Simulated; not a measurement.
# Ionisation of F: one atom, several choices of relativity

How much does the choice of relativity matter for taking an electron from F? Both F ([He] 2s2 2p5) and F⁺ ([He] 2s2 2p4) are run for each choice.

The numbers are computed with a radial shooting solver on a logarithmic mesh, Libxc functionals (Kohn-Sham, PBE, spin-unpolarised, spherical densities), except any that are marked as measured or tabulated.

**What was measured.**

From NIST Atomic Spectra Database: ionisation energy of F 17.4228 eV.

The results are compared with them further down.

## 1. Starting point

```
element       : fluorine (Z = 9)
charge        : 0
electrons     : 9
configuration : [He] 2s2 2p5
ion           : F⁺, [He] 2s2 2p4
choices       : non-relativistic; scalar-relativistic; Dirac, 2j+1 shares; Dirac, low j first; scalar-relativistic, finite nucleus; Dirac, 2j+1 shares, finite nucleus; Dirac, c × 1.25; Dirac, c × 3; Dirac, c × 1.5
```

In the logs a row gives level, spin channel, occupation and eigenvalue; Etot, Ekin, Encl (electron-nucleus), Eh (Hartree) and Exc are energies, all in hartree; err is the last residual, it the number of iterations.

## 2. non-relativistic: F

The run's settings:

```text
Z 9
configuration [He] 2s2 2p5
relativity non-relativistic
functional pbe,pbe
spin unpolarised
nucleus point
```

Log:

```text
1s      1   2.0000         -24.35168363
2s      1   2.0000          -1.09585409
2p      1   5.0000          -0.40870414
Etot -99.65070096728174
Ekin 99.39489210995748
Encl -238.47449353369214
Eh 49.63117112543907
Exc -10.202270668986145
err 1.816099015214927e-09
it 14
```

The top filled level is 2p, -11.121 eV.

From the orbitals of this run (lengths in bohr):

```csv
level,occupation,energy (eV),<r>,outermost maximum (interpolated),90 % within,nodes
1s,2,-662.64,0.1765,0.115,0.316,0
2s,2,-29.820,1.005,0.765,1.62,1
2p,5,-11.121,1.105,0.707,1.95,0
```

Radial density 4πr²ρ:

```csv
r (bohr),4πr²ρ (e/bohr)
0.00558,0.1591
0.00768,0.2905
0.0105,0.5154
0.0145,0.9102
0.0197,1.544
0.0272,2.562
0.0371,3.999
0.0512,5.905
0.0704,7.948
0.0962,9.419
0.133,9.529
0.181,7.924
0.249,5.476
0.341,4.156
0.469,4.808
0.646,6.059
0.883,5.832
1.22,3.924
1.66,1.850
2.29,0.5795
3.12,0.1232
4.30,0.01435
```

## 3. non-relativistic: F⁺

The run's settings:

```text
Z 9
configuration [He] 2s2 2p4
relativity non-relativistic
functional pbe,pbe
spin unpolarised
nucleus point
```

Log:

```text
1s      1   2.0000         -25.11424916
2s      1   2.0000          -1.73826542
2p      1   4.0000          -1.04068112
Etot -98.93771349602349
Ekin 98.71146476636221
Encl -231.78615561841832
Eh 43.832782031393165
Exc -9.695804675360549
err 1.1965171725181735e-09
it 14
```

Δ-SCF with non-relativistic: 19.401 eV.

## 4. scalar-relativistic: F

The run's settings:

```text
Z 9
configuration [He] 2s2 2p5
relativity scalar-relativistic
functional pbe,pbe
spin unpolarised
nucleus point
c 137.035999084
```

Log:

```text
1s      1   2.0000         -24.37853715
2s      1   2.0000          -1.09878979
2p      1   5.0000          -0.40834354
Etot -99.74437529038973
Ekin 99.66172257533229
Encl -238.8624617691132
Eh 49.66995290795129
Exc -10.213589004560095
err 1.822734614844003e-09
it 14
```

The top filled level is 2p, -11.112 eV.

## 5. scalar-relativistic: F⁺

The run's settings:

```text
Z 9
configuration [He] 2s2 2p4
relativity scalar-relativistic
functional pbe,pbe
spin unpolarised
nucleus point
c 137.035999084
```

Log:

```text
1s      1   2.0000         -25.14105280
2s      1   2.0000          -1.74146135
2p      1   4.0000          -1.04032154
Etot -99.03180677323132
Ekin 98.97918192249564
Encl -232.17498861508744
Eh 43.871234067773095
Exc -9.707234148412589
err 1.2031177433640459e-09
it 14
```

scalar-relativistic gives an ionisation energy of 19.390 eV.

## 6. Dirac, 2j+1 shares: F

The run's settings:

```text
Z 9
configuration [He] 2s2 2p5
relativity Dirac
functional pbe,pbe
spin unpolarised
j_filling average
nucleus point
c 137.035999084
```

Log:

```text
1s1/2   1   2.0000         -24.37774317
2s1/2   1   2.0000          -1.09875182
2p1/2   1   1.6667          -0.40986957
2p3/2   1   3.3333          -0.40753137
Etot -99.7443893186902
Ekin 99.67642843359633
Encl -238.87860669185343
Eh 49.671954689272425
Exc -10.214165749705522
err 1.822668972831052e-09
it 14
```

Highest occupied level: 2p3/2 at -11.089 eV.

## 7. Dirac, 2j+1 shares: F⁺

Settings, as their differences from step 6:

```diff
@@ -1,3 +1,3 @@
 Z 9
-configuration [He] 2s2 2p5
+configuration [He] 2s2 2p4
 relativity Dirac
```

Log:

```text
1s1/2   1   2.0000         -25.14022473
2s1/2   1   2.0000          -1.74140529
2p1/2   1   1.3333          -1.04209300
2p3/2   1   2.6667          -1.03935424
Etot -99.03181884045594
Ekin 98.99424212721397
Encl -232.19161959732577
Eh 43.8734016404249
Exc -9.707843010769047
err 1.2037924238681038e-09
it 14
```

Δ-SCF with Dirac, 2j+1 shares: 19.390 eV.

## 8. Dirac, low j first: F

The run's settings:

```text
Z 9
configuration [He] 2s2 2p5
relativity Dirac
functional pbe,pbe
spin unpolarised
j_filling energy
nucleus point
c 137.035999084
```

Log:

```text
1s1/2   1   2.0000         -24.37728002
2s1/2   1   2.0000          -1.09862467
2p1/2   1   2.0000          -0.40974434
2p3/2   1   3.0000          -0.40740652
Etot -99.74516865634044
Ekin 99.67876663755267
Encl -238.88335509586562
Eh 49.67383993193663
Exc -10.214420129964095
err 1.8225490426897425e-09
it 14
```

2p3/2 is the highest filled level (-11.086 eV).

## 9. Dirac, low j first: F⁺

Settings, as their differences from step 8:

```diff
@@ -1,3 +1,3 @@
 Z 9
-configuration [He] 2s2 2p5
+configuration [He] 2s2 2p4
 relativity Dirac
```

Log:

```text
1s1/2   1   2.0000         -25.13920075
2s1/2   1   2.0000          -1.74113389
2p1/2   1   2.0000          -1.04180771
2p3/2   1   2.0000          -1.03906969
Etot -99.03364443695646
Ekin 98.99972053148508
Encl -232.2022703908749
Eh 43.87730551762043
Exc -9.708400095187077
err 1.2046240441636977e-09
it 14
```

Δ-SCF with Dirac, low j first: 19.362 eV.

## 10. scalar-relativistic, finite nucleus: F

The run's settings:

```text
Z 9
configuration [He] 2s2 2p5
relativity scalar-relativistic
functional pbe,pbe
spin unpolarised
nucleus finite rms 2.8976 fm
c 137.035999084
```

Log:

```text
1s      1   2.0000         -24.37852650
2s      1   2.0000          -1.09878921
2p      1   5.0000          -0.40834363
Etot -99.74434896185623
Ekin 99.66164261432496
Encl -238.86235276287042
Eh 49.669948119672995
Exc -10.213586932983775
err 1.8430698336584765e-09
it 14
```

2p is the highest filled level (-11.112 eV).

## 11. scalar-relativistic, finite nucleus: F⁺

Settings, as their differences from step 10:

```diff
@@ -1,3 +1,3 @@
 Z 9
-configuration [He] 2s2 2p5
+configuration [He] 2s2 2p4
 relativity scalar-relativistic
```

Log:

```text
1s      1   2.0000         -25.14104222
2s      1   2.0000          -1.74146075
2p      1   4.0000          -1.04032168
Etot -99.03178033466092
Ekin 98.97910163011014
Encl -232.17487889316027
Eh 43.87122895469162
Exc -9.707232026302403
err 1.216175003254219e-09
it 14
```

Δ-SCF with scalar-relativistic, finite nucleus: 19.390 eV.

## 12. Dirac, 2j+1 shares, finite nucleus: F

The run's settings:

```text
Z 9
configuration [He] 2s2 2p5
relativity Dirac
functional pbe,pbe
spin unpolarised
j_filling average
nucleus finite rms 2.8976 fm
c 137.035999084
```

Log:

```text
1s1/2   1   2.0000         -24.37773252
2s1/2   1   2.0000          -1.09875124
2p1/2   1   1.6667          -0.40986966
2p3/2   1   3.3333          -0.40753145
Etot -99.7443629897617
Ekin 99.67634769935188
Encl -238.8784969118667
Eh 49.67194989429433
Exc -10.214163671541193
err 1.8257944339606051e-09
it 14
```

The top filled level is 2p3/2, -11.089 eV.

## 13. Dirac, 2j+1 shares, finite nucleus: F⁺

Settings, as their differences from step 12:

```diff
@@ -1,3 +1,3 @@
 Z 9
-configuration [He] 2s2 2p5
+configuration [He] 2s2 2p4
 relativity Dirac
```

Log:

```text
1s1/2   1   2.0000         -25.14021414
2s1/2   1   2.0000          -1.74140469
2p1/2   1   1.3333          -1.04209313
2p3/2   1   2.6667          -1.03935437
Etot -99.03179240151302
Ekin 98.99416105803017
Encl -232.1915090981705
Eh 43.87339652066353
Exc -9.707840882036189
err 1.2051507201263392e-09
it 14
```

Dirac, 2j+1 shares, finite nucleus gives an ionisation energy of 19.390 eV.

## 14. Dirac, c × 1.25: F

The run's settings:

```text
Z 9
configuration [He] 2s2 2p5
relativity Dirac
functional pbe,pbe
spin unpolarised
j_filling average
nucleus point
c 171.295
```

Log:

```text
1s1/2   1   2.0000         -24.36834967
2s1/2   1   2.0000          -1.09770646
2p1/2   1   1.6667          -0.40944902
2p3/2   1   3.3333          -0.40795355
Etot -99.71061474070535
Ekin 99.5748410393663
Encl -238.73283413565142
Eh 49.657254354196404
Exc -10.209875998616642
err 1.8202548481437226e-09
it 14
```

The top filled level is 2p3/2, -11.101 eV.

## 15. Dirac, c × 1.25: F⁺

Settings, as their differences from step 14:

```diff
@@ -1,3 +1,3 @@
 Z 9
-configuration [He] 2s2 2p5
+configuration [He] 2s2 2p4
 relativity Dirac
```

Log:

```text
1s1/2   1   2.0000         -25.13086151
2s1/2   1   2.0000          -1.74027290
2p1/2   1   1.3333          -1.04158386
2p3/2   1   2.6667          -1.03983218
Etot -98.99789435550032
Ekin 98.89220903290649
Encl -232.04536070777266
Eh 43.85875880699825
Exc -9.703501487632408
err 1.2012521533343748e-09
it 14
```

Δ-SCF with Dirac, c × 1.25: 19.394 eV.

## 16. Dirac, c × 3: F

The run's settings:

```text
Z 9
configuration [He] 2s2 2p5
relativity Dirac
functional pbe,pbe
spin unpolarised
j_filling average
nucleus point
c 411.108
```

Log:

```text
1s1/2   1   2.0000         -24.35457397
2s1/2   1   2.0000          -1.09617513
2p1/2   1   1.6667          -0.40883321
2p3/2   1   3.3333          -0.40857383
Etot -99.6610907630824
Ekin 99.42607368018899
Encl -238.51927013818266
Eh 49.6356948204174
Exc -10.203589125506145
err 1.817028922929613e-09
it 14
```

2p3/2 is the highest filled level (-11.118 eV).

## 17. Dirac, c × 3: F⁺

Settings, as their differences from step 16:

```diff
@@ -1,3 +1,3 @@
 Z 9
-configuration [He] 2s2 2p5
+configuration [He] 2s2 2p4
 relativity Dirac
```

Log:

```text
1s1/2   1   2.0000         -25.11713019
2s1/2   1   2.0000          -1.73861343
2p1/2   1   1.3333          -1.04083763
2p3/2   1   2.6667          -1.04053380
Etot -98.94814971437921
Ekin 98.74278468798988
Encl -231.83108229687156
Eh 43.83728685777499
Exc -9.697138963272526
err 1.1975625726538026e-09
it 14
```

Δ-SCF with Dirac, c × 3: 19.400 eV.

## 18. Dirac, c × 1.5: F

The run's settings:

```text
Z 9
configuration [He] 2s2 2p5
relativity Dirac
functional pbe,pbe
spin unpolarised
j_filling average
nucleus point
c 205.554
```

Log:

```text
1s1/2   1   2.0000         -24.36325272
2s1/2   1   2.0000          -1.09713964
2p1/2   1   1.6667          -0.40922104
2p3/2   1   3.3333          -0.40818289
Etot -99.69229013730688
Ekin 99.51976844515832
Encl -238.65378687197375
Eh 49.649277605005224
Exc -10.207549315496681
err 1.8188624092085059e-09
it 14
```

Highest occupied level: 2p3/2 at -11.107 eV.

## 19. Dirac, c × 1.5: F⁺

Settings, as their differences from step 18:

```diff
@@ -1,3 +1,3 @@
 Z 9
-configuration [He] 2s2 2p5
+configuration [He] 2s2 2p4
 relativity Dirac
```

Log:

```text
1s1/2   1   2.0000         -25.12578099
2s1/2   1   2.0000          -1.73965874
2p1/2   1   1.3333          -1.04130770
2p3/2   1   2.6667          -1.04009167
Etot -98.97948822166077
Ekin 98.83689382229696
Encl -231.96604927996725
Eh 43.8508140119994
Exc -9.701146775989884
err 1.1998929694956796e-09
it 14
```

Dirac, c × 1.5 gives an ionisation energy of 19.396 eV.

## 20. Summary of results

```csv
relativity,E(F) (hartree),Δ-SCF (eV),−ε(HOMO) (eV),<r> HOMO (bohr),error (eV)
non-relativistic,-99.65070,19.401,11.121,1.105,+1.98
scalar-relativistic,-99.74438,19.390,11.112,1.105,+1.97
"Dirac, 2j+1 shares",-99.74439,19.390,11.089,1.106,+1.97
"Dirac, low j first",-99.74517,19.362,11.086,1.106,+1.94
"scalar-relativistic, finite nucleus",-99.74435,19.390,11.112,1.105,+1.97
"Dirac, 2j+1 shares, finite nucleus",-99.74436,19.390,11.089,1.106,+1.97
"Dirac, c × 1.25",-99.71061,19.394,11.101,1.106,+1.97
"Dirac, c × 3",-99.66109,19.400,11.118,1.105,+1.98
"Dirac, c × 1.5",-99.69229,19.396,11.107,1.105,+1.97
```

What this shows: The NIST Atomic Spectra Database lists 17.423 eV (measured). The smallest miss is that of Dirac, low j first (+1.94 eV), the largest that of non-relativistic (+1.98 eV). Runs with a scaled speed of light are not ranked. The ionisation energies span 0.04 eV, the total energies of F 2.57 eV (scaled speeds of light included): most of the change in the total cancels in the difference. From the non-relativistic level to Dirac, 2j+1 shares, finite nucleus the 1s level goes from -662.64 to -663.35 eV and the ionisation energy moves by -0.01 eV. Levels marked c × scale the speed of light and are no model of nature. Spin polarisation and multiplet splitting of open shells are left out at every level.

Timing: 18 timed runs behind this took 0.05 to 0.09 s of wall time each (median 0.06 s), on one thread (processor not recorded).
